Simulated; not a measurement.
# Ag: a test of stability by relaxation and further scans, part 2 of 4

This session takes Ag and sets out to disturb the structure and relax it again and break the symmetry and see whether a relaxation comes back.

DFT PBE, scalar-relativistic, plane waves, PAW. Earlier steps stand in the parts before.

## 9. Relaxation of the disturbed structure

Input file input.yaml:

```yaml
crystal:
  lattice:
    - [0.0180701281, 2.0905717613, 2.0766769173]
    - [2.0817341127, 0.0171558483, 2.0775911971]
    - [2.0797880724, 2.0895400007, 0.0191018886]
  atoms:
    - { symbol: Ag, position: [0.0, 0.0, 0.0] }
basis:
  ecutwfc: 420
kpoints:
  mp_grid: { grid: [14, 14, 14] }
hamiltonian:
  xc: pbe
scf:
  occupations: { method: gaussian, width: 0.15 }
output:
  forces: true
  stress: true
  eigenvalues: true
relax:
  adjacent_minimum: "off"
  f_tol: 0.01
  max_steps: 80
  cell: { stress_tol: 0.1 }
```

Run with:

```console
$ dft run input.yaml --threads 1 --pin off --max-ram 2560MiB --backend cpu --events-out ev --progress --plain --runs-dir out
```

Output:

```text
Warning: RAYON_NUM_THREADS=1 ignored (pool sized by the plan → 1); use --threads N
Engine: dft, x86_64-unknown-linux-gnu
Pseudopotentials: kind: paw
Pseudopotential: Ag, paw, valence charge 19, recommended cutoff 420 eV (normal), Ag.paw
Functional definition: PBE
  parameter kappa = 0.804
  parameter beta = 0.06672455060314922
  exchange = pbe_x(kappa = kappa, mu = beta*pi^2/3)
  correlation = pbe_c(beta = beta)
Crystal: 1 atoms, lattice volume = 17.831 Å³
Basis set: ecut = 420 eV, 333 PW (Γ), exchange–correlation on 40×40×40 points (8 copies of the dense FFT grid, shifted against one another)
Bands: 14, of which v1, the nominal top of the filled ones, is band 10 counted from 1 (9 counted from 0)
Symmetry: 2 space group operations
Space group: P-1 (ITA 2), of the structure as read, at distance tolerance 2.6e-5 Å
k-points: 1376 of 2744
Non-local potential: Ag, projectors of the file, l = 0: 3, l = 1: 2, l = 2: 2, l = 3: 1
PAW form: soft (Blöchl's): semilocal exchange-correlation on the pseudo side does not see the compensation charge
PAW one-centre angular grid: Ag, 590 points (default); XC on 64 Gauss nodes
Initial density: superposition of atomic densities (neutral atoms: chi_scale 0, normalization atom), corrected by the library's trained network
Initial wavefunctions: pseudopotential atomic-orbital guess
Functional: x = pbe(κ = 0.804, μ = 0.2195149727645171), c = pbe(β = 0.06672455060314922)
SCF iter   1: F=—  HF=-7590.553839 eV  |F-HF|=—  |Δ(HF+E_count)|=         —  Δρ=7.71e-4  dr2=1.50e-5  ethr=1.77e-3  ⟨swp⟩=4.5  Hψ=93613  notcnv=0
preconditioner: auto → none  [metal: Δε(μ)=0.003 eV  Ē_g=15.804 eV  σ=0.150 eV  W_gap=0.01  n_scr=8 (ndim 8)  ℏωp=29.2 eV  f_vac=0.000  D(μ)=0.29/eV (n_scr^D=0)  sad-step TF]
SCF iter   2: F=—  HF=-7590.554041 eV  |F-HF|=—  |Δ(HF+E_count)|=   2.02e-4  Δρ=4.32e-4  dr2=5.17e-6  ethr=7.88e-8  ⟨swp⟩=2.2  Hψ=43672  notcnv=0
SCF iter   3: F=—  HF=-7590.554079 eV  |F-HF|=—  |Δ(HF+E_count)|=   3.84e-5  Δρ=3.98e-5  dr2=2.27e-7  ethr=2.72e-8  ⟨swp⟩=2.0  Hψ=26302  notcnv=0
SCF iter   4: F=—  HF=-7590.554080 eV  |F-HF|=—  |Δ(HF+E_count)|=   1.21e-7  Δρ=4.51e-5  dr2=2.99e-7  ethr=1.20e-9  ⟨swp⟩=2.0  Hψ=30403  notcnv=0
iter 5 did not close the SCF: its close was put off for the readings that it lacked (scf_convergence_deferred on its scf_iter line)
SCF iter   5: F=-7590.554080 eV  HF=-7590.554080 eV  |F-HF|=4.10e-9  |Δ(HF+E_count)|=   8.71e-8  Δρ=6.59e-6  dr2=5.99e-9  ethr=1.20e-9  ⟨swp⟩=2.2  Hψ=27574  notcnv=0
SCF iter   6: F=-7590.554080 eV  HF=-7590.554080 eV  |F-HF|=2.27e-11  |Δ(HF+E_count)|=   1.00e-9  Δρ=5.40e-7  dr2=3.89e-11  ethr=3.15e-11  ⟨swp⟩=2.8  Hψ=63934  notcnv=0
SCF 1 converged in 6 iterations: F = -7590.554080 eV  dr2 = 3.89e-11
relax step   1: F+E_penalty+E_count = -7590.55407951 eV  Δ(F+E_penalty+E_count) = +0.000e0 eV  max|allowed force component| = 0.000e0 eV/Å  Δτ_max = 0.0000 Å  P = +0.091 GPa  Ω = 17.831 Å³  (6 SCF iters, dr2 threshold 1.00e-7 eV, accepted)
Crystal: 1 atoms, lattice volume = 17.855 Å³
Basis set: ecut = 420 eV, 335 PW (Γ), exchange–correlation on 40×40×40 points (8 copies of the dense FFT grid, shifted against one another)
Initial density: handed on by an earlier stage of this run
Initial wavefunctions: those handed on with the density
iter 1 solved again at ethr=3.27e-8 eV; its pass at ethr=3.10e-3 eV (dr2=6.22e-6 eV) is discarded
SCF iter   1: F=—  HF=-7590.554606 eV  |F-HF|=—  |Δ(HF+E_count)|=         —  Δρ=3.33e-4  dr2=8.63e-6  ethr=3.27e-8  ⟨swp⟩=2.8  Hψ=138162  notcnv=0
preconditioner: auto → none  [metal: Δε(μ)=0.189 eV  Ē_g=15.778 eV  σ=0.150 eV  W_gap=0.50  n_scr=8 (ndim 8)  ℏωp=29.1 eV  f_vac=0.000  D(μ)=0.29/eV (n_scr^D=0)]
SCF iter   2: F=—  HF=-7590.554606 eV  |F-HF|=—  |Δ(HF+E_count)|=   1.09e-7  Δρ=1.65e-4  dr2=1.68e-6  ethr=3.27e-8  ⟨swp⟩=2.1  Hψ=26922  notcnv=0
SCF iter   3: F=—  HF=-7590.554606 eV  |F-HF|=—  |Δ(HF+E_count)|=   1.24e-7  Δρ=7.43e-5  dr2=4.27e-7  ethr=8.86e-9  ⟨swp⟩=2.4  Hψ=29716  notcnv=0
SCF iter   4: F=-7590.554606 eV  HF=-7590.554606 eV  |F-HF|=2.38e-9  |Δ(HF+E_count)|=   6.17e-8  Δρ=9.69e-6  dr2=6.16e-9  ethr=5.26e-10  ⟨swp⟩=2.2  Hψ=67209  notcnv=0
SCF 2 converged in 4 iterations: F = -7590.554606 eV  dr2 = 6.16e-9
relax step   2: F+E_penalty+E_count = -7590.55460615 eV  Δ(F+E_penalty+E_count) = -5.266e-4 eV  max|allowed force component| = 0.000e0 eV/Å  Δτ_max = 0.0000 Å  P = -0.050 GPa  Ω = 17.855 Å³  energy of the carried Pulay correction = -9.686e-6 eV  (4 SCF iters, dr2 threshold 1.00e-7 eV, accepted)
Crystal: 1 atoms, lattice volume = 17.818 Å³
Basis set: ecut = 420 eV, 337 PW (Γ), exchange–correlation on 40×40×40 points (8 copies of the dense FFT grid, shifted against one another)
iter 1 solved again at ethr=1.50e-7 eV; its pass at ethr=3.10e-3 eV (dr2=2.85e-5 eV) is discarded
SCF iter   1: F=—  HF=-7590.554664 eV  |F-HF|=—  |Δ(HF+E_count)|=         —  Δρ=2.49e-4  dr2=9.81e-6  ethr=1.50e-7  ⟨swp⟩=2.1  Hψ=119850  notcnv=0
preconditioner: auto → none  [insulator: Δε(μ)=0.225 eV  Ē_g=15.796 eV  σ=0.150 eV  W_gap=0.58  n_scr=8 (ndim 8)  ℏωp=29.2 eV  f_vac=0.000  D(μ)=0.29/eV (n_scr^D=0)  ε∞_Penn≈4.4]
SCF iter   2: F=—  HF=-7590.554663 eV  |F-HF|=—  |Δ(HF+E_count)|=   1.32e-6  Δρ=1.41e-4  dr2=1.81e-6  ethr=5.16e-8  ⟨swp⟩=2.0  Hψ=26994  notcnv=0
SCF iter   3: F=—  HF=-7590.554662 eV  |F-HF|=—  |Δ(HF+E_count)|=   4.63e-7  Δρ=5.34e-5  dr2=2.01e-7  ethr=9.54e-9  ⟨swp⟩=2.3  Hψ=28160  notcnv=0
SCF iter   4: F=-7590.554662 eV  HF=-7590.554662 eV  |F-HF|=2.34e-9  |Δ(HF+E_count)|=   2.38e-8  Δρ=8.11e-6  dr2=3.60e-9  ethr=5.26e-10  ⟨swp⟩=4.0  Hψ=57980  notcnv=0
SCF 3 converged in 4 iterations: F = -7590.554662 eV  dr2 = 3.60e-9
relax step   3: F+E_penalty+E_count = -7590.55466207 eV  Δ(F+E_penalty+E_count) = -5.593e-5 eV  max|allowed force component| = 0.000e0 eV/Å  Δτ_max = 0.0000 Å  P = +0.136 GPa  Ω = 17.818 Å³  energy of the carried Pulay correction = +5.181e-6 eV  (4 SCF iters, dr2 threshold 1.00e-7 eV, accepted)
Crystal: 1 atoms, lattice volume = 17.844 Å³
Basis set: ecut = 420 eV, 339 PW (Γ), exchange–correlation on 40×40×40 points (8 copies of the dense FFT grid, shifted against one another)
iter 1 solved again at ethr=2.68e-8 eV; its pass at ethr=3.10e-3 eV (dr2=5.09e-6 eV) is discarded
SCF iter   1: F=—  HF=-7590.554667 eV  |F-HF|=—  |Δ(HF+E_count)|=         —  Δρ=1.48e-4  dr2=4.26e-6  ethr=2.68e-8  ⟨swp⟩=2.1  Hψ=120038  notcnv=0
preconditioner: auto → none  [insulator: Δε(μ)=0.237 eV  Ē_g=15.784 eV  σ=0.150 eV  W_gap=0.60  n_scr=8 (ndim 8)  ℏωp=29.2 eV  f_vac=0.000  D(μ)=0.29/eV (n_scr^D=0)  ε∞_Penn≈4.4]
SCF iter   2: F=—  HF=-7590.554667 eV  |F-HF|=—  |Δ(HF+E_count)|=   3.45e-7  Δρ=8.78e-5  dr2=7.78e-7  ethr=2.24e-8  ⟨swp⟩=2.1  Hψ=27124  notcnv=0
SCF iter   3: F=-7590.554666 eV  HF=-7590.554666 eV  |F-HF|=1.23e-8  |Δ(HF+E_count)|=   2.40e-7  Δρ=2.44e-5  dr2=5.38e-8  ethr=3.95e-10  ⟨swp⟩=2.8  Hψ=70174  notcnv=0
SCF 4 converged in 3 iterations: F = -7590.554666 eV  dr2 = 5.38e-8
relax step   4: F+E_penalty+E_count = -7590.55466647 eV  Δ(F+E_penalty+E_count) = -4.397e-6 eV  max|allowed force component| = 0.000e0 eV/Å  Δτ_max = 0.0000 Å  P = +0.004 GPa  Ω = 17.844 Å³  energy of the carried Pulay correction = -5.329e-6 eV  (3 SCF iters, dr2 threshold 7.51e-8 eV, accepted)
Initial wavefunctions: pseudopotential atomic-orbital guess (no wavefunctions were taken with the density)
iter 1 solved again at ethr=4.08e-9 eV; its pass at ethr=3.10e-3 eV (dr2=7.75e-7 eV) is discarded
SCF iter   1: F=—  HF=-7590.554667 eV  |F-HF|=—  |Δ(HF+E_count)|=         —  Δρ=3.54e-5  dr2=7.43e-8  ethr=4.08e-9  ⟨swp⟩=3.1  Hψ=148855  notcnv=0
preconditioner: auto → none  [insulator: Δε(μ)=0.237 eV  Ē_g=15.783 eV  σ=0.150 eV  W_gap=0.60  n_scr=8 (ndim 8)  ℏωp=29.2 eV  f_vac=0.000  D(μ)=0.29/eV (n_scr^D=0)  ε∞_Penn≈4.4]
SCF iter   2: F=—  HF=-7590.554668 eV  |F-HF|=—  |Δ(HF+E_count)|=   6.16e-7  Δρ=1.67e-5  dr2=1.39e-8  ethr=3.91e-10  ⟨swp⟩=1.0  Hψ=19285  notcnv=0
SCF iter   3: F=—  HF=-7590.554668 eV  |F-HF|=—  |Δ(HF+E_count)|=   1.13e-8  Δρ=4.08e-6  dr2=2.46e-9  ethr=7.31e-11  ⟨swp⟩=2.0  Hψ=32070  notcnv=0
SCF iter   4: F=—  HF=-7590.554668 eV  |F-HF|=—  |Δ(HF+E_count)|=  6.06e-10  Δρ=1.07e-6  dr2=6.12e-11  ethr=1.29e-11  ⟨swp⟩=2.1  Hψ=26707  notcnv=0
SCF iter   5: F=-7590.554668 eV  HF=-7590.554668 eV  |F-HF|=9.09e-13  |Δ(HF+E_count)|=  8.00e-11  Δρ=9.21e-8  dr2=4.71e-13  ethr=1.00e-12  ⟨swp⟩=4.0  Hψ=58061  notcnv=0
SCF 5 converged in 5 iterations: F = -7590.554668 eV  dr2 = 4.71e-13
relax step   5: F+E_penalty+E_count = -7590.55466773 eV  Δ(F+E_penalty+E_count) = -1.258e-6 eV  max|allowed force component| = 0.000e0 eV/Å  Δτ_max = 0.0000 Å  P = +0.003 GPa  Ω = 17.844 Å³  stress off target by 8.16e-3 GPa  SCF on the basis re-selected at this cell (its energy is not comparable with the rows above)  (5 SCF iters)
basis re-selected at this cell: Δ(F+E_penalty+E_count) = -1.258e-6 eV, ΔP = -0.001 GPa vs the last step (what re-selecting the basis moved, of the pressure what is left beyond the Pulay correction that the steps carried, after the strain that the cell walked since its last selection, with what the two solves' SCF thresholds leave and, on support functions, any second-order correction that the steps lacked; it is no measure of the basis error at this ecutwfc). This SCF's stress stands 8.16e-3 GPa from its target on what of the cell is left free (relax.cell.stress_tol is 1.00e-1 GPa) and its largest allowed force component is 0.00e0 eV/Å (relax.f_tol is 1.00e-2 eV/Å): within both
SCF converged after 5 iterations
Free energy (F): -7590.554668 eV
Harris-Foulkes:  -7590.554668 eV  (|F-HF|=9.09e-13)
Internal energy: -7590.551380 eV  (E = F + TS)
E sigma→0 (E₀):  -7590.553024 eV
Entropy (-TS):   -0.003288 eV (-3.288 meV/atom)
Fermi energy:    16.291247 eV
--- Per-component energies (eV) ---
  E_band       = -250.771585
  E_kinetic    = 526.979425
  E_local      = -2264.496835  (includes V_loc(G=0)·N_el)
  E_nonlocal   = 80.046052
  E_hartree    = 1026.462812
  E_xc         = -184.722077
  E_vxc        = -234.695705  (∫ρ·V_xc dr)
  E_paw        = -3902.021114  (= ΣΔE_a)
  E_vpaw       = -411.530480  (= ΣTr[D̂ρ^β])
  E_aug_tail   = 0.000328  (compensation charges beyond the density's cutoff)
  E_ewald      = -2872.799971
  E_smearing   = -0.003288  (= −TS)
  E_closure    = -0.000000  (closes the sum)
  Σ components = -7590.554668   (vs F -7590.554668, Δ=0.00e0)
--- Forces (eV/Å), atoms counted from 1 ---
  atom   1  Ag     0.00000000     0.00000000     0.00000000
  max |Σ_I F_I| component: 0.00e0 eV/Å
--- Stress (GPa, compression-positive) ---
        0.003322       0.001774       0.002277
        0.001774      -0.001353       0.002034
        0.002277       0.002034       0.006166
  P = ⅓ Tr σ = 0.0027 GPa (0.027 kbar)
--- Band table (eV; the first three rows and the last of 1376) ---
  k-point 0: bands = ["-75.4922", "-38.8976", "-38.8976", "-38.8976", "8.9023", "11.7294", "11.7302", "11.7307", "12.6876", "12.6887", "32.1468", "35.4663", "35.4677", "35.4700"]
  k-point 1: bands = ["-75.4915", "-38.9044", "-38.8987", "-38.8987", "9.0559", "11.6972", "11.7704", "11.7715", "12.6728", "12.6738", "32.1373", "34.2429", "35.5130", "35.5162"]
  k-point 2: bands = ["-75.4896", "-38.9235", "-38.9016", "-38.9016", "9.4862", "11.6402", "11.8641", "11.8652", "12.6565", "12.6574", "31.0483", "33.0429", "35.5925", "35.5956"]
  k-point 1375: bands = ["-75.4785", "-39.0342", "-38.9186", "-38.9185", "10.2457", "11.7103", "11.7113", "13.4260", "13.4265", "16.0685", "19.7215", "31.4054", "33.7018", "33.7059"]
--- Relaxed structure (4 steps of the walk, 4 accepted, 1 SCFs on fresh bases) ---
  F+E_penalty+E_count = -7590.55466773 eV   max|allowed force component| = 0.000e0 eV/Å   (the final SCF, on the basis selected at the relaxed cell)
  cell:  # Å, volume = 17.8439 Å³
    - [-0.00010149984937562334, 2.0742384762347585, 2.073802494400027]
    - [2.073960294088095, -9.365939327854282e-5, 2.0737972620798817]
    - [2.073971694861545, 2.0742445624844854, -0.00010946788413473268]
  atoms:
    - { symbol: Ag, position: [0.0, 0.0, 0.0] }
```

It took 34 s on 1 thread of AMD EPYC 9R45 (Zen 5), shared host; peak memory 0.67 GiB.

The steps of the relaxation:

```
step  energy from step 1 (eV/cell)  largest force component (eV/Å)  pressure (GPa)  volume (Å³)
   1                        0.0000                          0.0000            0.09        17.83
   2                       -0.0005                          0.0000           -0.05        17.85
   3                       -0.0006                          0.0000            0.14        17.82
   4                       -0.0006                          0.0000            0.00        17.84
   5                       -0.0006                          0.0000            0.00        17.84
```

Step 1 is the start. Step 5 repeats the geometry before it on a plane-wave basis chosen anew for that cell, so its energy need not be comparable with the rows above.

|  | before | after | change |
| --- | --- | --- | --- |
| a (Å) | 2.947 | 2.933 | -0.5 % |
| b (Å) | 2.941 | 2.933 | -0.3 % |
| c (Å) | 2.948 | 2.933 | -0.5 % |
| α (°) | 59.47 | 60.00 | +0.9 % |
| β (°) | 59.22 | 60.00 | +1.3 % |
| γ (°) | 59.58 | 60.01 | +0.7 % |
| volume (Å³/atom) | 17.83 | 17.84 | +0.1 % |
| shortest distance (Å) | 2.913 | 2.933 | +0.7 % |
| space group (0.01 Å) | P-1 | Fm-3m | changed |

## 10. Variant: mp_grid.shift [0.5, 0.5, 0.5]

Input file input.yaml:

```yaml
crystal:
  lattice:
    - [-0.0001014998, 2.0742384762, 2.0738024944]
    - [2.0739602941, -9.36594e-05, 2.0737972621]
    - [2.0739716949, 2.0742445625, -0.0001094679]
  atoms:
    - { symbol: Ag, position: [0.0, 0.0, 0.0] }
basis:
  ecutwfc: 420
kpoints:
  mp_grid: { grid: [14, 14, 14], shift: [0.5, 0.5, 0.5] }
hamiltonian:
  xc: pbe
scf:
  occupations: { method: gaussian, width: 0.15 }
output:
  forces: true
  eigenvalues: true
  stress: true
```

Run with:

```console
$ dft run input.yaml --threads 1 --pin off --max-ram 2560MiB --backend cpu --events-out ev --progress --plain --runs-dir out
```

Output (excerpt; [...] marks lines left out):

```text
Warning: RAYON_NUM_THREADS=1 ignored (pool sized by the plan → 1); use --threads N
[...]
[... 3 set-up lines as earlier in the session ...]
[...]
Crystal: 1 atoms, lattice volume = 17.844 Å³
Basis set: ecut = 420 eV, 339 PW (Γ), exchange–correlation on 40×40×40 points (8 copies of the dense FFT grid, shifted against one another)
[...]
--- Forces (eV/Å), atoms counted from 1 ---
  atom   1  Ag     0.00000000     0.00000000     0.00000000
[...]
--- Stress (GPa, compression-positive) ---
       -0.032717      -0.549200      -0.549541
       -0.549200      -0.036893      -0.549256
       -0.549541      -0.549256      -0.030228
  P = ⅓ Tr σ = -0.0333 GPa (-0.333 kbar)
--- Band table (eV; the first three rows and the last of 1372) ---
  k-point 0: bands = ["-75.4935", "-38.9064", "-38.8964", "-38.8964", "8.9411", "11.7176", "11.7410", "11.7417", "12.6824", "12.6835", "32.1546", "35.0979", "35.4780", "35.4792"]
[...]
```

It took 5.9 s on 1 thread of AMD EPYC 9R45 (Zen 5), shared host; peak memory 0.62 GiB.

| run | ending | energy change | pressure (GPa) | gap (eV) | force (eV/Å) | cycles | time |
| --- | --- | --- | --- | --- | --- | --- | --- |
| step 9 | converged | 0 | 0.0 | 0.00 | 0.00 | - | 34 s |
| variant | converged | -0.7 meV/atom | 0.0 | 0.00 | 0.00 | 6 | 5.9 s |

Changing the k-point mesh moves the energy by -0.7 meV/atom. Sampling errors of the energy have no fixed sign.

## 11. The undisturbed cell

Input file input.yaml:

```yaml
crystal:
  lattice:
    - [0.0, -2.0735956994, -2.0735956994]
    - [-2.0735956994, 0.0, -2.0735956994]
    - [2.0735956994, 2.0735956994, -4.1471913988]
  atoms:
    - { symbol: Ag, position: [0.5, 0.5, 0.5] }
    - { symbol: Ag, position: [0.0, 0.0, 0.0] }
basis:
  ecutwfc: 420
kpoints:
  mp_grid: { grid: [12, 12, 14] }
hamiltonian:
  xc: pbe
scf:
  occupations: { method: gaussian, width: 0.15 }
output:
  forces: true
  stress: true
  eigenvalues: true
  write_density: true
  write_potential: true
  elf: true
  volumetric_format: npy
```

Run with:

```console
$ dft run input.yaml --threads 1 --pin off --max-ram 2560MiB --backend cpu --events-out ev --progress --plain --runs-dir out
```

Output (excerpt; [...] marks lines left out):

```text
Warning: crystal.symmetry: narrowed to the stabiliser of the k-point mesh — unitary ops 24 → 8; excluded 16 operations that carry a point of the 12×12×14 mesh (shift [0, 0, 0]) off the mesh (the run samples exactly the mesh kpoints.mp_grid names, as under crystal.symmetry.detect: false, [...]
Warning: RAYON_NUM_THREADS=1 ignored (pool sized by the plan → 1); use --threads N
[...]
[... 3 set-up lines as earlier in the session ...]
[...]
Crystal: 2 atoms, lattice volume = 35.664 Å³
[...]
SCF converged after 6 iterations
Free energy (F): -15181.106827 eV
[...]
E sigma→0 (E₀):  -15181.103532 eV
Entropy (-TS):   -0.006590 eV (-3.295 meV/atom)
Fermi energy:    16.350690 eV
[...]
--- Forces (eV/Å), atoms counted from 1 ---
  atom   1  Ag     0.00000000     0.00000000    -0.00000000
  atom   2  Ag     0.00000000     0.00000000     0.00000000
[...]
--- Stress (GPa, compression-positive) ---
        0.061821      -0.385170       0.319928
       -0.385170       0.061821       0.319928
        0.319928       0.319928       0.184445
  P = ⅓ Tr σ = 0.1027 GPa (1.027 kbar)
--- Band table (eV; the first three rows and the last of 554) ---
[... band rows left out ...]
[...]
```

Run time: 7.6 s. Hardware: 1 thread of AMD EPYC 9R45 (Zen 5), shared host; peak memory 0.61 GiB.

Density in a lattice plane of the grid's cell (edges 2.93 and 5.08 Å, at 0.000 of the third edge), which holds Ag.

Ten even steps from '0' (0.12 e/Å³) to '9' (21.11 e/Å³):
```
77520000000136
44310000000012
11100000000000
00000000000000
00000000000000
00000000000000
00000000000000
00000000000000
00000000000000
00000000000000
00000000000000
00000000000000
00000000000000
00000000000000
00000000000000
00000000000000
10000000000011
42100000000134
76310000000257
98520000000258
```
Columns run along the first of these edges and rows up along the second, over one cell in 14 and 20 even steps from the bottom left corner. Atoms in the plane (fractional): Ag at (0.00, 0.00).

ELF in the same plane.

Ten even steps from '0' (0.16) to '9' (0.87):
```
88753100002467
66543100000245
44431000000013
11110000000000
00000000000000
00000000000000
00000000000000
00000000000000
00000000000000
00000000000000
00000000000000
00000000000000
00000000000000
00000000000000
00000000000000
10000000000111
43100000001344
65420000013456
87642000013578
99753100013579
```
Columns run along the first of these edges and rows up along the second, over one cell in 14 and 20 even steps from the bottom left corner. Atoms in the plane (fractional): Ag at (0.00, 0.00).

Both are smooth fields of the valence electrons: close to the nuclei they are not physical.

The cell is repeated 2 times, 2 atoms in all. The reference gives a free energy of -15181.1068 eV, pressure 0.10 GPa, largest force 0.000 eV/Å and gap on the mesh none (metal).

[end of part 2 of 4]
